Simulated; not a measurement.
# BN: the γ surface of a lattice plane, part 2 of 2

How does the energy of BN (F-43m, No. 216; 12 atoms in the cell) change over two coordinates at once? A grid of runs gives the map.

DFT PBEsol, scalar-relativistic, plane waves, PAW. Earlier steps stand in the parts before.

## 10. Grid point (4/12, 9/12) of the map's two axes

input.yaml reads:

```yaml
crystal:
  lattice:
    - [1.8026024952, -1.8026024952, 0.0]
    - [1.8026024952, 0.0, -1.8026024952]
    - [9.1632293505, 6.6095424823, 5.8584581093]
  atoms:
    - { symbol: B, position: [0.2569555556, 0.1614833333, 0.2291333333] }
    - { symbol: B, position: [0.6458444444, 0.6198166667, 0.0624666667] }
    - { symbol: B, position: [-0.1319333333, -0.29685, 0.3958] }
    - { symbol: B, position: [0.0902888889, -0.2135166667, 0.7291333333] }
    - { symbol: B, position: [0.4791777778, 0.2448166667, 0.5624666667] }
    - { symbol: B, position: [-0.2986, 0.32815, 0.8958] }
    - { symbol: "N", position: [0.5208444444, 0.3385666667, 0.4374666667] }
    - { symbol: "N", position: [0.9097333333, 0.7969, 0.2708] }
    - { symbol: "N", position: [0.1319555556, -0.1197666667, 0.6041333333] }
    - { symbol: "N", position: [0.3541777778, -0.0364333333, 0.9374666667] }
    - { symbol: "N", position: [-0.2569333333, -0.5781, 0.7708] }
    - { symbol: "N", position: [0.2986222222, 0.2552333333, 0.1041333333] }
basis:
  ecutwfc: 520.0
kpoints:
  mp_grid: { grid: [10, 10, 2] }
hamiltonian:
  xc: pbesol
  pseudopotentials: { kind: paw, paw: { folder: soft_1 } }
scf:
  occupations: { method: gaussian, width: 0.05 }
output:
  forces: true
  stress: true
  eigenvalues: true
```

The run is started by

```bash
> dft run input.yaml --threads 2 --pin off --max-ram 4096MiB --backend cpu --events-out ev --progress --plain --runs-dir out
```

The program printed (excerpt; [...] marks lines left out):

```text
[...]
SCF converged after 8 iterations
Free energy (F): -3201.571076 eV
[...]
E sigma→0 (E₀):  -3201.571076 eV
Fermi energy:    13.055587 eV
[...]
--- Forces (eV/Å), atoms counted from 1 ---
  atom   1  B      0.19938705     0.19259367     0.01184257
  atom   2  B     -0.57364459     2.42889110    -1.56369320
  atom   3  B      0.06758888     0.08001199     0.05776371
[...]
  atom   5  B      0.06576839     0.06941108     0.06411168
  atom   6  B     -0.37024689     0.18645399    -0.05842187
  atom   7  N     -0.06608393    -0.06743612    -0.06800728
  atom   8  N     -0.06888803    -0.03558957    -0.08868691
[...]
--- Stress (GPa, compression-positive) ---
        2.435610       9.123878      -6.014050
        9.123879       7.333255       5.224027
       -6.014050       5.224026     -10.023496
  P = ⅓ Tr σ = -0.0849 GPa (-0.849 kbar)
--- Band table (eV; the first three rows and the last of 104) ---
[...]
```

It took 33 s on 2 threads of Arm Neoverse N1, shared host; peak memory 0.5 GiB.

Energy on the map's scale: 265 meV/Å².

## 11. Grid point (3/12, 10/12) of the map's two axes

input.yaml reads:

```yaml
crystal:
  lattice:
    - [1.8026024952, -1.8026024952, 0.0]
    - [1.8026024952, 0.0, -1.8026024952]
    - [9.1632293505, 6.7597593569, 5.7082412347]
  atoms:
    - { symbol: B, position: [0.27605, 0.1423888889, 0.2291333333] }
    - { symbol: B, position: [0.65105, 0.6146111111, 0.0624666667] }
    - { symbol: B, position: [-0.09895, -0.3298333333, 0.3958] }
    - { symbol: B, position: [0.15105, -0.2742777778, 0.7291333333] }
    - { symbol: B, position: [0.52605, 0.1979444444, 0.5624666667] }
    - { symbol: B, position: [-0.22395, 0.2535, 0.8958] }
    - { symbol: "N", position: [0.5573, 0.3021111111, 0.4374666667] }
    - { symbol: "N", position: [0.9323, 0.7743333333, 0.2708] }
    - { symbol: "N", position: [0.1823, -0.1701111111, 0.6041333333] }
    - { symbol: "N", position: [0.4323, -0.1145555556, 0.9374666667] }
    - { symbol: "N", position: [-0.1927, -0.6423333333, 0.7708] }
    - { symbol: "N", position: [0.3073, 0.2465555556, 0.1041333333] }
basis:
  ecutwfc: 520.0
kpoints:
  mp_grid: { grid: [10, 10, 2] }
hamiltonian:
  xc: pbesol
  pseudopotentials: { kind: paw, paw: { folder: soft_1 } }
scf:
  occupations: { method: gaussian, width: 0.05 }
output:
  forces: true
  stress: true
  eigenvalues: true
```

The run is started by

```bash
> dft run input.yaml --threads 2 --pin off --max-ram 4096MiB --backend cpu --events-out ev --progress --plain --runs-dir out
```

The program printed (excerpt; [...] marks lines left out):

```text
[...]
SCF converged after 7 iterations
Free energy (F): -3202.198022 eV
[...]
E sigma→0 (E₀):  -3202.198022 eV
Fermi energy:    13.195015 eV
[...]
--- Forces (eV/Å), atoms counted from 1 ---
  atom   1  B      0.08383768     0.16300169    -0.00416774
  atom   2  B     -0.76458194     2.02664607    -1.40896676
  atom   3  B      0.04019190     0.05380236     0.03484551
[...]
  atom   5  B      0.04080011     0.04431121     0.03984899
  atom   6  B     -0.19777095     0.13186731    -0.07206778
  atom   7  N     -0.04171650    -0.04186850    -0.04251084
  atom   8  N     -0.04824059    -0.01225733    -0.06029299
[...]
--- Stress (GPa, compression-positive) ---
       -0.980428       6.635336      -6.609645
        6.635336       7.701181       4.211219
       -6.609645       4.211221      -7.285541
  P = ⅓ Tr σ = -0.1883 GPa (-1.883 kbar)
--- Band table (eV; the first three rows and the last of 104) ---
[...]
```

Wall time 30 s (2 threads of Arm Neoverse N1, shared host); peak memory 0.5 GiB.

That is 153 meV/Å² from the zero.

## 12. Changing settings: mp_grid.shift [0.5, 0.5, 0.5], n_extra_bands 16, lower_state_search off

input.yaml, as its differences from that of step 11:

```diff
@@ -21,3 +21,3 @@
 kpoints:
-  mp_grid: { grid: [10, 10, 2] }
+  mp_grid: { grid: [10, 10, 2], shift: [0.5, 0.5, 0.5] }
 hamiltonian:
@@ -27,5 +27,7 @@
   occupations: { method: gaussian, width: 0.05 }
+  n_extra_bands: 16
+  lower_state_search: "off"
 output:
   forces: true
+  eigenvalues: true
   stress: true
-  eigenvalues: true
```

The run is started by

```bash
> dft run input.yaml --threads 2 --pin off --max-ram 4096MiB --backend cpu --events-out ev --progress --plain --runs-dir out
```

The program printed (excerpt; [...] marks lines left out):

```text
Warning: <dir> the record states the generating functional pbe (its physics header spells it `PBE`), which answers neither for hamiltonian.xc's functional nor for the pbesol family's — results may be inconsistent (PPs are generated against a specific XC)
[...]
Warning: RAYON_NUM_THREADS=2 ignored (pool sized by the plan → 2); use --threads N
scf.n_extra_bands = 16 over 24 filled bands (N_el = 48.0): the run solves 40 bands
[...]
[... 2 set-up lines as earlier in the session ...]
[...]
  atom   2  B     -0.76459723     2.02658268    -1.40899584
  atom   3  B      0.04010870     0.05368194     0.03472624
  atom   4  B      0.03110624     0.06294690     0.02319561
  atom   5  B      0.04081409     0.04428922     0.03982501
  atom   6  B     -0.19774898     0.13184707    -0.07207789
  atom   7  N     -0.04171647    -0.04182886    -0.04247561
  atom   8  N     -0.04813214    -0.01212946    -0.06015079
[...]
--- Stress (GPa, compression-positive) ---
       -0.981591       6.636050      -6.608967
        6.636050       7.701236       4.211477
       -6.608968       4.211477      -7.285705
  P = ⅓ Tr σ = -0.1887 GPa (-1.887 kbar)
--- Band table (eV; the first three rows and the last of 100) ---
[...]
```

Wall time 34 s (2 threads of Arm Neoverse N1, shared host); peak memory 0.53 GiB.

| run | ending | energy change | pressure (GPa) | gap (eV) | force (eV/Å) | cycles | time |
| --- | --- | --- | --- | --- | --- | --- | --- |
| step 11 | converged | 0 | -0.2 | 3.27 | 2.73 | 7 | 30 s |
| variant | converged | 0.0 meV/atom | -0.2 | 3.71 | 2.73 | 8 | 34 s |

Changing the k-point mesh, band count and search for lower states moves the energy by 0.0 meV/atom, and the gap on the mesh goes from 3.27 to 3.71 eV. A gap read on a mesh depends on which points the mesh holds, and a coarse mesh shifts the density too.

## 13. Grid point (6/12, 9/12) of the map's two axes

input.yaml reads:

```yaml
crystal:
  lattice:
    - [1.8026024952, -1.8026024952, 0.0]
    - [1.8026024952, 0.0, -1.8026024952]
    - [9.4636630997, 6.3091087331, 5.8584581093]
  atoms:
    - { symbol: B, position: [0.2187666667, 0.1614833333, 0.2291333333] }
    - { symbol: B, position: [0.6354333333, 0.6198166667, 0.0624666667] }
    - { symbol: B, position: [-0.1979, -0.29685, 0.3958] }
    - { symbol: B, position: [-0.0312333333, -0.2135166667, 0.7291333333] }
    - { symbol: B, position: [0.3854333333, 0.2448166667, 0.5624666667] }
    - { symbol: B, position: [-0.4479, 0.32815, 0.8958] }
    - { symbol: "N", position: [0.4479333333, 0.3385666667, 0.4374666667] }
    - { symbol: "N", position: [0.8646, 0.7969, 0.2708] }
    - { symbol: "N", position: [0.0312666667, -0.1197666667, 0.6041333333] }
    - { symbol: "N", position: [0.1979333333, -0.0364333333, 0.9374666667] }
    - { symbol: "N", position: [-0.3854, -0.5781, 0.7708] }
    - { symbol: "N", position: [0.2812666667, 0.2552333333, 0.1041333333] }
basis:
  ecutwfc: 520.0
kpoints:
  mp_grid: { grid: [10, 10, 2] }
hamiltonian:
  xc: pbesol
  pseudopotentials: { kind: paw, paw: { folder: soft_1 } }
scf:
  occupations: { method: gaussian, width: 0.05 }
output:
  forces: true
  stress: true
  eigenvalues: true
```

The run is started by

```bash
> dft run input.yaml --threads 2 --pin off --max-ram 4096MiB --backend cpu --events-out ev --progress --plain --runs-dir out
```

The program printed (excerpt; [...] marks lines left out):

```text
Warning: <dir> the record states the generating functional pbe (its physics header spells it `PBE`), which answers neither for hamiltonian.xc's functional nor for the pbesol family's — results may be inconsistent (PPs are generated against a specific XC)
[...]
Warning: crystal.symmetry: narrowed to the stabiliser of the k-point mesh — unitary ops 2 → 1; excluded 1 operation that carries a point of the 10×10×2 mesh (shift [0, 0, 0]) off the mesh (the run samples exactly the mesh kpoints.mp_grid names, as under crystal.symmetry.detect: false, and [...]
Warning: RAYON_NUM_THREADS=2 ignored (pool sized by the plan → 2); use --threads N
[...]
[... 1 set-up line as earlier in the session ...]
[...]
E sigma→0 (E₀):  -3200.789429 eV
Fermi energy:    12.987463 eV
[...]
--- Forces (eV/Å), atoms counted from 1 ---
  atom   1  B      0.18827832     0.15557605     0.18828126
  atom   2  B     -0.29133928     2.30800702    -0.29133796
  atom   3  B      0.09898164     0.10842288     0.09898420
  atom   4  B      0.07426675     0.10691546     0.07426659
  atom   5  B      0.09654507     0.09973935     0.09654718
  atom   6  B     -0.33726185     0.14052846    -0.33726100
  atom   7  N     -0.09909842    -0.10050070    -0.09909871
  atom   8  N     -0.10282763    -0.08349969    -0.10283459
[...]
--- Stress (GPa, compression-positive) ---
       -1.774389       7.623955      -1.426171
        7.623953       2.249361       7.623900
       -1.426171       7.623901      -1.774134
  P = ⅓ Tr σ = -0.4331 GPa (-4.331 kbar)
--- Band table (eV; the first three rows and the last of 104) ---
[...]
```

Run time: 31 s. Hardware: 2 threads of Arm Neoverse N1, shared host; peak memory 0.5 GiB.

That is 404 meV/Å² from the zero.

## 14. Point (5/12, 9/12) of the map's two axes

input.yaml reads:

```yaml
crystal:
  lattice:
    - [1.8026024952, -1.8026024952, 0.0]
    - [1.8026024952, 0.0, -1.8026024952]
    - [9.3134462251, 6.4593256077, 5.8584581093]
  atoms:
    - { symbol: B, position: [0.2378611111, 0.1614833333, 0.2291333333] }
    - { symbol: B, position: [0.6406388889, 0.6198166667, 0.0624666667] }
    - { symbol: B, position: [-0.1649166667, -0.29685, 0.3958] }
    - { symbol: B, position: [0.0295277778, -0.2135166667, 0.7291333333] }
    - { symbol: B, position: [0.4323055556, 0.2448166667, 0.5624666667] }
    - { symbol: B, position: [-0.37325, 0.32815, 0.8958] }
    - { symbol: "N", position: [0.4843888889, 0.3385666667, 0.4374666667] }
    - { symbol: "N", position: [0.8871666667, 0.7969, 0.2708] }
    - { symbol: "N", position: [0.0816111111, -0.1197666667, 0.6041333333] }
    - { symbol: "N", position: [0.2760555556, -0.0364333333, 0.9374666667] }
    - { symbol: "N", position: [-0.3211666667, -0.5781, 0.7708] }
    - { symbol: "N", position: [0.2899444444, 0.2552333333, 0.1041333333] }
basis:
  ecutwfc: 520.0
kpoints:
  mp_grid: { grid: [10, 10, 2] }
hamiltonian:
  xc: pbesol
  pseudopotentials: { kind: paw, paw: { folder: soft_1 } }
scf:
  occupations: { method: gaussian, width: 0.05 }
output:
  forces: true
  stress: true
  eigenvalues: true
```

The run is started by

```bash
> dft run input.yaml --threads 2 --pin off --max-ram 4096MiB --backend cpu --events-out ev --progress --plain --runs-dir out
```

The program printed (excerpt; [...] marks lines left out):

```text
[...]
SCF converged after 8 iterations
Free energy (F): -3201.165748 eV
[...]
E sigma→0 (E₀):  -3201.165748 eV
Fermi energy:    12.939576 eV
[...]
--- Forces (eV/Å), atoms counted from 1 ---
  atom   1  B      0.20002615     0.17705629     0.10242829
  atom   2  B     -0.71597914     2.58815266    -0.98319060
  atom   3  B      0.08407076     0.09719412     0.08005447
[...]
  atom   5  B      0.08295882     0.08698123     0.08236506
  atom   6  B     -0.38291608     0.21918066    -0.19147016
  atom   7  N     -0.08442830    -0.08612551    -0.08558014
  atom   8  N     -0.09105910    -0.05946079    -0.09799272
[...]
--- Stress (GPa, compression-positive) ---
       -0.134828       8.449871      -4.837338
        8.449871       5.187767       7.147760
       -4.837337       7.147761      -5.858710
  P = ⅓ Tr σ = -0.2686 GPa (-2.686 kbar)
--- Band table (eV; the first three rows and the last of 104) ---
[...]
```

Wall time 31 s (2 threads of Arm Neoverse N1, shared host); peak memory 0.5 GiB.

Energy on the map's scale: 337 meV/Å².

## 15. The map

31 points were computed, 113 more follow by symmetry. Energies in meV/Å², from the perfect crystal:

```tsv
slide along a2 ↓, slide along a1 →	0/12	1/12	2/12	3/12	4/12	5/12	6/12	7/12	8/12	9/12	10/12	11/12
11/12	25	25	69	153	265	375	446	446	375	265	153	69
10/12	96	77	96	153	240	337	415	444	415	337	240	153
9/12	207	177	177	207	265	337	404	444	444	404	337	265
8/12	337	309	299	309	337	375	415	444	454	444	415	375
7/12	446	445	443	443	445	446	446	444	444	444	444	446
6/12	490	536	570	583	570	536	490	446	415	404	415	446
5/12	446	536	624	681	681	624	536	446	375	337	337	375
4/12	337	445	570	681	729	681	570	445	337	265	240	265
3/12	207	309	443	583	681	681	583	443	309	207	153	153
2/12	96	177	299	443	570	624	570	443	299	177	96	69
1/12	25	77	177	309	445	536	536	445	309	177	77	25
0/12	0	25	96	207	337	446	490	446	337	207	96	25
```

The pressure (GPa) at each point:

```
slide along a2 ↓, slide along a1 →   0/12   1/12   2/12   3/12   4/12   5/12   6/12   7/12   8/12   9/12  10/12  11/12
                             11/12  −0.03  −0.03  −0.13  −0.19  −0.09   0.12   0.23   0.23   0.12  −0.09  −0.19  −0.13
                             10/12  −0.05   0.01  −0.05  −0.19  −0.27  −0.27  −0.27  −0.28  −0.27  −0.27  −0.27  −0.19
                              9/12   0.10   0.24   0.24   0.10  −0.09  −0.27  −0.43  −0.54  −0.54  −0.43  −0.27  −0.09
                              8/12   0.49   0.76   0.86   0.76   0.49   0.12  −0.27  −0.54  −0.63  −0.54  −0.27   0.12
                              7/12   0.90   1.49   1.82   1.82   1.49   0.90   0.23  −0.28  −0.54  −0.54  −0.28   0.23
                              6/12   1.05   2.03   2.84   3.14   2.84   2.03   1.05   0.23  −0.27  −0.43  −0.27   0.23
                              5/12   0.90   2.03   3.29   4.19   4.19   3.29   2.03   0.90   0.12  −0.27  −0.27   0.12
                              4/12   0.49   1.49   2.84   4.19   4.84   4.19   2.84   1.49   0.49  −0.09  −0.27  −0.09
                              3/12   0.10   0.76   1.82   3.14   4.19   4.19   3.14   1.82   0.76   0.10  −0.19  −0.19
                              2/12  −0.05   0.24   0.86   1.82   2.84   3.29   2.84   1.82   0.86   0.24  −0.05  −0.13
                              1/12  −0.03   0.01   0.24   0.76   1.49   2.03   2.03   1.49   0.76   0.24   0.01  −0.03
                              0/12   0.00  −0.03  −0.05   0.10   0.49   0.90   1.05   0.90   0.49   0.10  −0.05  −0.03
```

On the same grid, band gap on the k-mesh (eV):

| slide along a2 ↓, slide along a1 → | 0/12 | 1/12 | 2/12 | 3/12 | 4/12 | 5/12 | 6/12 | 7/12 | 8/12 | 9/12 | 10/12 | 11/12 |
| --- | --- | --- | --- | --- | --- | --- | --- | --- | --- | --- | --- | --- |
| 11/12 | 4.00 | 4.00 | 3.74 | 3.27 | 2.74 | 2.44 | 2.71 | 2.71 | 2.44 | 2.74 | 3.27 | 3.74 |
| 10/12 | 3.60 | 3.83 | 3.60 | 3.27 | 2.83 | 2.49 | 2.58 | 2.50 | 2.58 | 2.49 | 2.83 | 3.27 |
| 9/12 | 3.07 | 3.38 | 3.38 | 3.07 | 2.74 | 2.49 | 2.52 | 2.45 | 2.45 | 2.52 | 2.49 | 2.74 |
| 8/12 | 2.54 | 2.81 | 3.15 | 2.81 | 2.54 | 2.44 | 2.58 | 2.45 | 2.46 | 2.45 | 2.58 | 2.44 |
| 7/12 | 2.35 | 2.29 | 2.52 | 2.52 | 2.29 | 2.35 | 2.71 | 2.50 | 2.45 | 2.45 | 2.50 | 2.71 |
| 6/12 | 2.80 | 2.24 | 1.99 | 2.19 | 1.99 | 2.24 | 2.80 | 2.71 | 2.58 | 2.52 | 2.58 | 2.71 |
| 5/12 | 2.35 | 2.24 | 2.09 | 1.69 | 1.69 | 2.09 | 2.24 | 2.35 | 2.44 | 2.49 | 2.49 | 2.44 |
| 4/12 | 2.54 | 2.29 | 1.99 | 1.69 | 1.54 | 1.69 | 1.99 | 2.29 | 2.54 | 2.74 | 2.83 | 2.74 |
| 3/12 | 3.07 | 2.81 | 2.52 | 2.19 | 1.69 | 1.69 | 2.19 | 2.52 | 2.81 | 3.07 | 3.27 | 3.27 |
| 2/12 | 3.60 | 3.38 | 3.15 | 2.52 | 1.99 | 2.09 | 1.99 | 2.52 | 3.15 | 3.38 | 3.60 | 3.74 |
| 1/12 | 4.00 | 3.83 | 3.38 | 2.81 | 2.29 | 2.24 | 2.24 | 2.29 | 2.81 | 3.38 | 3.83 | 4.00 |
| 0/12 | 4.29 | 4.00 | 3.60 | 3.07 | 2.54 | 2.35 | 2.80 | 2.35 | 2.54 | 3.07 | 3.60 | 4.00 |

Energy (meV/Å²) at eleven even steps along the easiest path on the interpolated surface, from (0/12, 0/12) of the map's two axes: 0, 26, 99, 201, 302, 409, 444, 341, 148, 44, 0.

## 16. Results

The summary covers parts 1 to 2.

| quantity | value |
| --- | --- |
| lowest point | (0/12, 0/12) of the map's two axes, 0 meV/Å² |
| highest computed point | (4/12, 4/12) of the map's two axes, 729 meV/Å² above the lowest |
| pressure (GPa) | −0.63 at (8/12, 8/12) of the map's two axes to 4.84 at (4/12, 4/12) of the map's two axes; 0.00 at the lowest point |
| band gap on the k-mesh (eV) | 1.54 at (4/12, 4/12) of the map's two axes to 4.29 at (0/12, 0/12) of the map's two axes; 4.29 at the lowest point |
| time for all points | 16 min on 2 threads, shared host |
| step 8, run with chi_scale 0.3, total_charge 1 (against step 7) | converged, 10 SCF cycles; not a sound result |
| step 12, run with mp_grid.shift [0.5, 0.5, 0.5], n_extra_bands 16, lower_state_search off (against step 11) | 0.0 meV/atom; the gap on the mesh goes from 3.27 to 3.71 eV |

The lowest computed point is at (0/12, 0/12) of the map's two axes, which is the perfect crystal itself. No other kind of well shows on this grid. The highest computed point, (4/12, 4/12) of the map's two axes, lies 729 meV/Å² above the lowest. On the interpolated surface the easiest way out of the lowest well to its copy in the next cell or period passes a barrier of about 440 meV/Å².

The gaps are Kohn-Sham values of a semilocal functional, not quasiparticle or optical gaps. Such gaps usually fall short of the measured ones.
